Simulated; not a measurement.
# Li2MgH2N2: gradients and densities at the nuclei, part 2 of 3

Aim: the electric field gradients, contact densities and, where there is spin, contact fields at the nuclei of Li2MgH2N2, and how far they depend on positions and on the level of theory. The cell is a computed entry of the Materials Project. Planned: a single point, then r2SCAN, then a check of method with width.

DFT, PBE, plane-wave PAW, default files, scalar-relativistic, as far as a step names no other. The steps go on from the part before.

### 3 Functional r2SCAN

Contents of input.yaml:

```yaml
crystal:
  lattice:
    - [5.136781, 0.0, 0.0]
    - [0.0, 9.767938, 0.0]
    - [0.0, 0.0, 5.236011]
  atoms:
    - { symbol: Li, position: [0.0, 0.254254, 0.25] }
    - { symbol: Li, position: [0.5, 0.245746, 0.75] }
    - { symbol: Li, position: [0.0, 0.745746, 0.75] }
    - { symbol: Li, position: [0.5, 0.754254, 0.25] }
    - { symbol: Li, position: [0.5, 0.511876, 0.25] }
    - { symbol: Li, position: [0.0, 0.988124, 0.75] }
    - { symbol: Li, position: [0.5, 0.488124, 0.75] }
    - { symbol: Li, position: [0.0, 0.011876, 0.25] }
    - { symbol: Mg, position: [0.5, 0.238666, 0.25] }
    - { symbol: Mg, position: [0.0, 0.261334, 0.75] }
    - { symbol: Mg, position: [0.5, 0.761334, 0.75] }
    - { symbol: Mg, position: [0.0, 0.738666, 0.25] }
    - { symbol: H, position: [0.833162, 0.443078, 0.449894] }
    - { symbol: H, position: [0.666838, 0.056922, 0.949894] }
    - { symbol: H, position: [0.833162, 0.556922, 0.949894] }
    - { symbol: H, position: [0.666838, 0.943078, 0.449894] }
    - { symbol: H, position: [0.333162, 0.943078, 0.050106] }
    - { symbol: H, position: [0.166838, 0.556922, 0.550106] }
    - { symbol: H, position: [0.333162, 0.056922, 0.550106] }
    - { symbol: H, position: [0.166838, 0.443078, 0.050106] }
    - { symbol: "N", position: [0.728105, 0.357347, 0.502753] }
    - { symbol: "N", position: [0.771895, 0.142653, 0.002753] }
    - { symbol: "N", position: [0.728105, 0.642653, 0.002753] }
    - { symbol: "N", position: [0.771895, 0.857347, 0.502753] }
    - { symbol: "N", position: [0.228105, 0.857347, 0.997247] }
    - { symbol: "N", position: [0.271895, 0.642653, 0.497247] }
    - { symbol: "N", position: [0.228105, 0.142653, 0.497247] }
    - { symbol: "N", position: [0.271895, 0.357347, 0.997247] }
kpoints:
  mp_grid: { grid: [4, 2, 4] }
scf:
  occupations: { method: fermi_dirac, width: 0.02 }
hamiltonian:
  xc: r2scan
  pseudopotentials: { kind: paw }
output:
  forces: true
  stress: true
  populations: true
  efg:
    quadrupole_moments_barn: { Li: -0.0401, Mg: 0.1994, H: 0.00285783, "N": 0.02044 }
    contact_densities: true
```

Run with:

```sh
dft run input.yaml --threads 1 --pin off --max-ram 2560MiB --backend cpu --events-out ev --progress --plain --runs-dir out
```

The program printed:

```text
Warning: RAYON_NUM_THREADS=1 ignored (pool sized by the plan → 1); use --threads N
Engine: dft, aarch64-unknown-linux-gnu
Pseudopotentials: kind: paw
Pseudopotential: Li, paw, valence charge 3, recommended cutoff 500 eV (meta_gga), Li.paw
Pseudopotential: Mg, paw, valence charge 10, recommended cutoff 500 eV (meta_gga), Mg.paw
Pseudopotential: H, paw, valence charge 1, recommended cutoff 500 eV (meta_gga), H.paw
Pseudopotential: N, paw, valence charge 5, recommended cutoff 500 eV (meta_gga), N.paw
Functional definition: r2SCAN
  parameter k0 = 0.174
  parameter k1 = 0.065
  parameter a1 = 4.9479
  exchange = r2scan_x(k0 = k0, k1 = k1, a1 = a1)
  correlation = r2scan_c
Crystal: 28 atoms, lattice volume = 262.721 Å³
Basis set: ecut = 500 eV, 6687 PW (Γ), exchange–correlation on 160×288×160 points (64 copies of the dense FFT grid, shifted against one another)
Bands: 84, of which v1, the nominal top of the filled ones, is band 56 counted from 1 (55 counted from 0)
Symmetry: 8 space group operations
Space group: Pbcn (ITA 60), of the structure as read, at distance tolerance 6.4e-5 Å
k-points: 18 of 32
Non-local potential: Li, projectors of the file, l = 0: 3, l = 1: 2, l = 2: 1
Non-local potential: Mg, projectors of the file, l = 0: 3, l = 1: 2, l = 2: 1
Non-local potential: H, projectors of the file, l = 0: 2, l = 1: 1
Non-local potential: N, projectors of the file, l = 0: 2, l = 1: 2, l = 2: 1
PAW form: soft (Blöchl's): semilocal exchange-correlation on the pseudo side does not see the compensation charge
PAW frozen core: Mg, regenerated for the run's functional (the file was generated under x = pbe(κ = 0.804, μ = 0.2195149727645171), c = pbe(β = 0.06672455060314922))
PAW frozen core: N, regenerated for the run's functional (the file was generated under x = pbe(κ = 0.804, μ = 0.2195149727645171), c = pbe(β = 0.06672455060314922))
PAW one-centre angular grid: Li, 302 points (default); XC on 327 of its mesh's 2665 points in the sphere
PAW one-centre angular grid: Mg, 302 points (default); XC on 224 Gauss nodes
PAW one-centre angular grid: H, 302 points (default); XC on 160 Gauss nodes
PAW one-centre angular grid: N, 302 points (default); XC on 160 Gauss nodes
Initial density: superposition of atomic densities (neutral atoms: chi_scale 0, normalization atom), corrected by the library's trained network
Initial wavefunctions: pseudopotential atomic-orbital guess
Functional: x = r2scan, c = r2scan; τ floored in thin density (d = 2e-4 eV/Å³)
SCF iter   1: F=—  HF=-12571.781024 eV  |F-HF|=—  |Δ(HF+E_count)|=         —  Δρ=6.67e-3  dr2=7.29e-2  dr2_τ=1.00e0  ethr=1.77e-3  ⟨swp⟩=6.1  Hψ=6671  notcnv=0  defer=198
preconditioner: auto → Resta (q_TF=auto, 2.367 Å⁻¹)  ε∞=2.7  [insulator: Δε(μ)=2.816 eV  Ē_g=14.078 eV  σ=0.020 eV  W_gap=1.00  n_scr=54 (ndim 8)  ℏωp=18.3 eV  f_vac=0.003  D(μ)=0.00/eV (n_scr^D=0)  ε∞_Penn≈2.7]
SCF iter   2: F=—  HF=-12571.968642 eV  |F-HF|=—  |Δ(HF+E_count)|=   1.88e-1  Δρ=3.86e-3  dr2=2.27e-2  dr2_τ=8.21e-4  ethr=6.51e-5  ⟨swp⟩=3.0  Hψ=2994  notcnv=0  defer=384
SCF iter   3: F=—  HF=-12571.966918 eV  |F-HF|=—  |Δ(HF+E_count)|=   1.72e-3  Δρ=7.11e-4  dr2=9.02e-4  dr2_τ=7.19e-5  ethr=2.03e-5  ⟨swp⟩=2.2  Hψ=1661  notcnv=0  defer=384
SCF iter   4: F=—  HF=-12571.967092 eV  |F-HF|=—  |Δ(HF+E_count)|=   1.74e-4  Δρ=1.84e-4  dr2=9.56e-5  dr2_τ=1.04e-5  ethr=8.05e-7  ⟨swp⟩=2.5  Hψ=1836  notcnv=0  defer=384
SCF iter   5: F=—  HF=-12571.967074 eV  |F-HF|=—  |Δ(HF+E_count)|=   1.81e-5  Δρ=9.13e-5  dr2=1.48e-5  dr2_τ=2.53e-6  ethr=8.54e-8  ⟨swp⟩=2.0  Hψ=1704  notcnv=0  defer=384
SCF iter   6: F=—  HF=-12571.967077 eV  |F-HF|=—  |Δ(HF+E_count)|=   3.25e-6  Δρ=1.69e-5  dr2=8.77e-7  dr2_τ=8.59e-8  ethr=1.32e-8  ⟨swp⟩=2.0  Hψ=1632  notcnv=0  defer=384
SCF iter   7: F=-12571.967077 eV  HF=-12571.967077 eV  |F-HF|=4.59e-9  |Δ(HF+E_count)|=   3.50e-7  Δρ=4.06e-6  dr2=6.24e-8  dr2_τ=1.87e-9  ethr=8.93e-11  ⟨swp⟩=13.7  Hψ=8886  notcnv=0
SCF 1 converged in 7 iterations: F = -12571.967077 eV  dr2 = 6.24e-8
SCF converged after 7 iterations
Free energy (F): -12571.967077 eV
Harris-Foulkes:  -12571.967077 eV  (|F-HF|=4.59e-9)
Internal energy: -12571.967077 eV  (E = F + TS)
E sigma→0 (E₀):  -12571.967077 eV
Fermi energy:    4.535456 eV
--- Per-component energies (eV) ---
  E_band       = -2312.384360
  E_kinetic    = 1651.307727
  E_local      = -10276.694359  (includes V_loc(G=0)·N_el)
  E_nonlocal   = 487.788513
  E_hartree    = 3644.892894
  E_xc         = -752.425052
  E_vxc        = -1074.833324  (∫ρ·V_xc dr)
  E_paw        = -2391.056538  (= ΣΔE_a)
  E_vpaw       = -455.973146  (= ΣTr[D̂ρ^β])
  E_aug_tail   = -0.004476  (compensation charges beyond the density's cutoff)
  E_vtau       = 66.234121  (kinetic-family band-sum trace: ∫τ·v_τ [+ j·A + Jᵃ·Aᵃ] dr)
  E_ewald      = -4935.434437
  E_core_change = -0.341349  (= ΣΔE_core)
  E_smearing   = -0.000000  (= −TS)
  E_closure    = 0.000000  (closes the sum)
  Σ components = -12571.967077   (vs F -12571.967077, Δ=0.00e0)
--- Forces (eV/Å), atoms counted from 1 ---
  atom   1  Li     0.00000000    -0.02084091     0.00000000
  atom   2  Li     0.00000000     0.02084091    -0.00000000
  atom   3  Li     0.00000000     0.02084091     0.00000000
  atom   4  Li     0.00000000    -0.02084091     0.00000000
  atom   5  Li     0.00000000     0.04193447     0.00000000
  atom   6  Li     0.00000000    -0.04193447     0.00000000
  atom   7  Li     0.00000000    -0.04193447    -0.00000000
  atom   8  Li     0.00000000     0.04193447    -0.00000000
  atom   9  Mg     0.00000000     0.01799658     0.00000000
  atom  10  Mg     0.00000000    -0.01799658     0.00000000
  atom  11  Mg     0.00000000    -0.01799658    -0.00000000
  atom  12  Mg     0.00000000     0.01799658    -0.00000000
  atom  13  H     -0.13142501    -0.25448163     0.07496668
  atom  14  H      0.13142501     0.25448163     0.07496668
  atom  15  H     -0.13142501     0.25448163     0.07496668
  atom  16  H      0.13142501    -0.25448163     0.07496668
  atom  17  H     -0.13142501    -0.25448163    -0.07496668
  atom  18  H      0.13142501     0.25448163    -0.07496668
  atom  19  H     -0.13142501     0.25448163    -0.07496668
  atom  20  H      0.13142501    -0.25448163    -0.07496668
  atom  21  N      0.08495455     0.21224923    -0.04210202
  atom  22  N     -0.08495455    -0.21224923    -0.04210202
  atom  23  N      0.08495455    -0.21224923    -0.04210202
  atom  24  N     -0.08495455     0.21224923    -0.04210202
  atom  25  N      0.08495455     0.21224923     0.04210202
  atom  26  N     -0.08495455    -0.21224923     0.04210202
  atom  27  N      0.08495455    -0.21224923     0.04210202
  atom  28  N     -0.08495455     0.21224923     0.04210202
  max |Σ_I F_I| component: 1.11e-16 eV/Å
--- Stress (GPa, compression-positive) ---
       -2.862667       0.000000       0.000000
        0.000000      -3.147314       0.000000
        0.000000       0.000000      -2.701076
  P = ⅓ Tr σ = -2.9037 GPa (-29.037 kbar)
--- PAW observables at the nuclei: V_zz in 10²¹ V/m², potentials from the cell's mean, atoms counted from 1 ---
  atom   1  Li V_zz =    -0.096468   η = 0.5734   by run symmetry: allowed   C_q = +0.0935 MHz
            electrostatic potential = -166.742344 V   contact ρ = 94.230985 e/Å³
  atom   2  Li V_zz =    -0.096468   η = 0.5734   by run symmetry: allowed   C_q = +0.0935 MHz
            electrostatic potential = -166.742344 V   contact ρ = 94.230985 e/Å³
  atom   3  Li V_zz =    -0.096468   η = 0.5734   by run symmetry: allowed   C_q = +0.0935 MHz
            electrostatic potential = -166.742344 V   contact ρ = 94.230985 e/Å³
  atom   4  Li V_zz =    -0.096468   η = 0.5734   by run symmetry: allowed   C_q = +0.0935 MHz
            electrostatic potential = -166.742344 V   contact ρ = 94.230985 e/Å³
  atom   5  Li V_zz =    +0.160944   η = 0.5016   by run symmetry: allowed   C_q = -0.1561 MHz
            electrostatic potential = -166.383078 V   contact ρ = 94.132509 e/Å³
  atom   6  Li V_zz =    +0.160944   η = 0.5016   by run symmetry: allowed   C_q = -0.1561 MHz
            electrostatic potential = -166.383078 V   contact ρ = 94.132509 e/Å³
  atom   7  Li V_zz =    +0.160944   η = 0.5016   by run symmetry: allowed   C_q = -0.1561 MHz
            electrostatic potential = -166.383078 V   contact ρ = 94.132509 e/Å³
  atom   8  Li V_zz =    +0.160944   η = 0.5016   by run symmetry: allowed   C_q = -0.1561 MHz
            electrostatic potential = -166.383078 V   contact ρ = 94.132509 e/Å³
  atom   9  Mg V_zz =    -1.252839   η = 0.6767   by run symmetry: allowed   C_q = -6.0405 MHz
            electrostatic potential = -1100.129863 V   contact ρ = 7783.615096 e/Å³
  atom  10  Mg V_zz =    -1.252839   η = 0.6767   by run symmetry: allowed   C_q = -6.0405 MHz
            electrostatic potential = -1100.129863 V   contact ρ = 7783.615096 e/Å³
  atom  11  Mg V_zz =    -1.252839   η = 0.6767   by run symmetry: allowed   C_q = -6.0405 MHz
            electrostatic potential = -1100.129863 V   contact ρ = 7783.615096 e/Å³
  atom  12  Mg V_zz =    -1.252839   η = 0.6767   by run symmetry: allowed   C_q = -6.0405 MHz
            electrostatic potential = -1100.129863 V   contact ρ = 7783.615096 e/Å³
  atom  13  H  V_zz =    +3.613555   η = 0.0350   by run symmetry: allowed   C_q = +0.2497 MHz
            electrostatic potential = -37.182176 V   contact ρ = 3.079542 e/Å³
  atom  14  H  V_zz =    +3.613555   η = 0.0350   by run symmetry: allowed   C_q = +0.2497 MHz
            electrostatic potential = -37.182176 V   contact ρ = 3.079542 e/Å³
  atom  15  H  V_zz =    +3.613555   η = 0.0350   by run symmetry: allowed   C_q = +0.2497 MHz
            electrostatic potential = -37.182176 V   contact ρ = 3.079542 e/Å³
  atom  16  H  V_zz =    +3.613555   η = 0.0350   by run symmetry: allowed   C_q = +0.2497 MHz
            electrostatic potential = -37.182176 V   contact ρ = 3.079542 e/Å³
  atom  17  H  V_zz =    +3.613555   η = 0.0350   by run symmetry: allowed   C_q = +0.2497 MHz
            electrostatic potential = -37.182176 V   contact ρ = 3.079542 e/Å³
  atom  18  H  V_zz =    +3.613555   η = 0.0350   by run symmetry: allowed   C_q = +0.2497 MHz
            electrostatic potential = -37.182176 V   contact ρ = 3.079542 e/Å³
  atom  19  H  V_zz =    +3.613555   η = 0.0350   by run symmetry: allowed   C_q = +0.2497 MHz
            electrostatic potential = -37.182176 V   contact ρ = 3.079542 e/Å³
  atom  20  H  V_zz =    +3.613555   η = 0.0350   by run symmetry: allowed   C_q = +0.2497 MHz
            electrostatic potential = -37.182176 V   contact ρ = 3.079542 e/Å³
  atom  21  N  V_zz =    +5.894058   η = 0.1564   by run symmetry: allowed   C_q = +2.9131 MHz
            electrostatic potential = -510.504579 V   contact ρ = 1409.669521 e/Å³
  atom  22  N  V_zz =    +5.894058   η = 0.1564   by run symmetry: allowed   C_q = +2.9131 MHz
            electrostatic potential = -510.504579 V   contact ρ = 1409.669521 e/Å³
  atom  23  N  V_zz =    +5.894058   η = 0.1564   by run symmetry: allowed   C_q = +2.9131 MHz
            electrostatic potential = -510.504579 V   contact ρ = 1409.669521 e/Å³
  atom  24  N  V_zz =    +5.894058   η = 0.1564   by run symmetry: allowed   C_q = +2.9131 MHz
            electrostatic potential = -510.504579 V   contact ρ = 1409.669521 e/Å³
  atom  25  N  V_zz =    +5.894058   η = 0.1564   by run symmetry: allowed   C_q = +2.9131 MHz
            electrostatic potential = -510.504579 V   contact ρ = 1409.669521 e/Å³
  atom  26  N  V_zz =    +5.894058   η = 0.1564   by run symmetry: allowed   C_q = +2.9131 MHz
            electrostatic potential = -510.504579 V   contact ρ = 1409.669521 e/Å³
  atom  27  N  V_zz =    +5.894058   η = 0.1564   by run symmetry: allowed   C_q = +2.9131 MHz
            electrostatic potential = -510.504579 V   contact ρ = 1409.669521 e/Å³
  atom  28  N  V_zz =    +5.894058   η = 0.1564   by run symmetry: allowed   C_q = +2.9131 MHz
            electrostatic potential = -510.504579 V   contact ρ = 1409.669521 e/Å³
--- Band table (eV; the first three rows and the last of 18) ---
  k-point 0: bands = ["-72.8276", "-72.8276", "-72.8274", "-72.8274", "-42.3982", "-42.3980", "-42.3676", "-42.3674", "-42.1216", "-42.1214", "-42.1191", "-42.1189", "-37.9595", "-37.9595", "-37.9585", "-37.9585", "-37.9531", "-37.9531", "-37.9511", "-37.9511", "-37.9094", "-37.9094", "-37.9076", "-37.9076", "-11.7299", "-11.3549", "-11.3536", "-11.1351", "-11.0969", "-11.0626", "-11.0556", "-10.9528", "-2.2160", "-1.7646", "-1.5715", "-1.4144", "-1.2226", "-1.2109", "-1.0037", "-0.8687", "0.3722", "0.5663", "1.4171", "1.5242", "1.5934", "1.6581", "1.7869", "2.0489", "2.0919", "2.0970", "2.1131", "2.1196", "2.3601", "2.6602", "2.9160", "3.1178", "5.9531", "7.2322", "7.2928", "7.4185", "7.4615", "8.6240", "9.3096", "9.4995", "10.8740", "10.9284", "10.9975", "11.9134", "12.0498", "12.5631", "12.7967", "12.9134", "13.3026", "14.1008", "14.2120", "14.2548", "14.3338", "14.4520", "14.5842", "14.6172", "14.6621", "14.6767", "14.7192", "14.8004"]
  k-point 1: bands = ["-72.8276", "-72.8276", "-72.8274", "-72.8274", "-42.3937", "-42.3935", "-42.3721", "-42.3719", "-42.1214", "-42.1212", "-42.1196", "-42.1194", "-37.9594", "-37.9594", "-37.9587", "-37.9587", "-37.9526", "-37.9526", "-37.9512", "-37.9512", "-37.9091", "-37.9091", "-37.9079", "-37.9079", "-11.6487", "-11.3166", "-11.3109", "-11.2293", "-11.1312", "-11.1021", "-11.0376", "-10.9640", "-2.0973", "-1.7861", "-1.6069", "-1.4595", "-1.4113", "-1.3948", "-0.9579", "-0.8584", "0.6093", "0.6966", "1.0715", "1.5132", "1.5514", "1.5994", "1.6832", "2.0423", "2.1566", "2.2181", "2.2397", "2.2586", "2.3671", "2.5602", "2.5681", "2.8010", "6.6882", "7.4672", "7.8102", "7.9173", "8.0990", "9.2418", "9.5715", "9.6100", "10.4425", "11.0839", "11.0913", "12.1191", "12.1953", "12.3098", "12.8069", "13.1840", "13.2287", "13.3807", "13.5169", "13.9121", "13.9162", "14.0576", "14.2659", "14.3930", "14.4430", "14.5534", "14.7500", "14.7842"]
  k-point 2: bands = ["-72.8275", "-72.8275", "-72.8275", "-72.8275", "-42.3829", "-42.3829", "-42.3827", "-42.3827", "-42.1206", "-42.1206", "-42.1204", "-42.1204", "-37.9590", "-37.9590", "-37.9590", "-37.9590", "-37.9517", "-37.9517", "-37.9517", "-37.9517", "-37.9085", "-37.9085", "-37.9085", "-37.9085", "-11.4451", "-11.4451", "-11.2382", "-11.2382", "-11.1886", "-11.1886", "-10.9977", "-10.9977", "-1.7843", "-1.7843", "-1.7454", "-1.7454", "-1.5025", "-1.5025", "-0.8792", "-0.8792", "0.7898", "0.7898", "1.1280", "1.1280", "1.5741", "1.5741", "1.9123", "1.9123", "1.9875", "1.9875", "2.3446", "2.3446", "2.4469", "2.4469", "2.5767", "2.5767", "7.5469", "7.5469", "8.6960", "8.6960", "8.8998", "8.8998", "10.1974", "10.1974", "11.0739", "11.0739", "11.5346", "11.5346", "11.8964", "11.8964", "12.2767", "12.2767", "12.5472", "12.5472", "13.3682", "13.3682", "13.7155", "13.7155", "14.2556", "14.2556", "14.4620", "14.4620", "14.5913", "14.5913"]
  k-point 17: bands = ["-72.8275", "-72.8275", "-72.8275", "-72.8275", "-42.3828", "-42.3828", "-42.3828", "-42.3828", "-42.1208", "-42.1208", "-42.1208", "-42.1208", "-37.9590", "-37.9590", "-37.9590", "-37.9590", "-37.9517", "-37.9517", "-37.9517", "-37.9517", "-37.9080", "-37.9080", "-37.9080", "-37.9080", "-11.2775", "-11.2775", "-11.2775", "-11.2775", "-11.1480", "-11.1480", "-11.1480", "-11.1480", "-1.9737", "-1.9737", "-1.9737", "-1.9737", "-1.3139", "-1.3139", "-1.3139", "-1.3139", "0.8849", "0.8849", "0.8849", "0.8849", "1.7603", "1.7603", "1.7603", "1.7603", "2.5457", "2.5457", "2.5457", "2.5457", "2.6381", "2.6381", "2.6381", "2.6381", "8.4622", "8.4622", "8.4622", "8.4622", "10.3137", "10.3137", "10.3137", "10.3137", "10.9927", "10.9927", "10.9927", "10.9927", "11.7451", "11.7451", "11.7451", "11.7451", "12.5813", "12.5813", "12.5813", "12.5813", "13.4313", "13.4313", "13.4313", "13.4313", "13.8918", "13.8918", "13.8918", "13.8918"]
--- Löwdin populations: 28 sites ---
  site symbol       q [e]
     0     Li      2.3229
     1     Li      2.3229
     2     Li      2.3229
     3     Li      2.3229
     4     Li      2.3007
     5     Li      2.3007
     6     Li      2.3007
     7     Li      2.3007
     8     Mg      8.4794
     9     Mg      8.4794
    10     Mg      8.4794
    11     Mg      8.4794
    12      H      0.7915
    13      H      0.7915
    14      H      0.7915
    15      H      0.7915
    16      H      0.7915
    17      H      0.7915
    18      H      0.7915
    19      H      0.7915
    20      N      6.4871
    21      N      6.4871
    22      N      6.4871
    23      N      6.4871
    24      N      6.4871
    25      N      6.4871
    26      N      6.4871
    27      N      6.4871
  spilling = 0.012133 (of n_electrons = 112.000000)
```

Run time: 84 s. Hardware: 1 thread of an Arm CPU, shared host; peak memory 1.1 GiB.

At the end: gap on the mesh 2.84 eV, largest force 0.296 eV/Å, pressure -2.9 GPa.

Against step 2 (V_zz in 10²¹ V/m²):

```csv
site,atoms,"V_zz, PBE","V_zz, r2SCAN","η, PBE","η, r2SCAN"
Li1,"1, 2, 3, …",-0.10,-0.096,0.51,0.57
Li5,"5, 6, 7, …",0.16,0.16,0.45,0.50
Mg,"9, 10, 11, …",-1.23,-1.25,0.71,0.68
H,"13, 14, 15, …",3.63,3.61,0.03,0.03
N,"21, 22, 23, …",5.52,5.89,0.17,0.16
```

The sizes of the gradients above 0.15 moved by 1.8 % in the median, 7 % at the site that moves most (small gradients counted from 0.15; N, 5.52 to 5.89). The cutoff follows the datasets, from 420 to 500 eV.

(Part 2 of 3 ends here.)
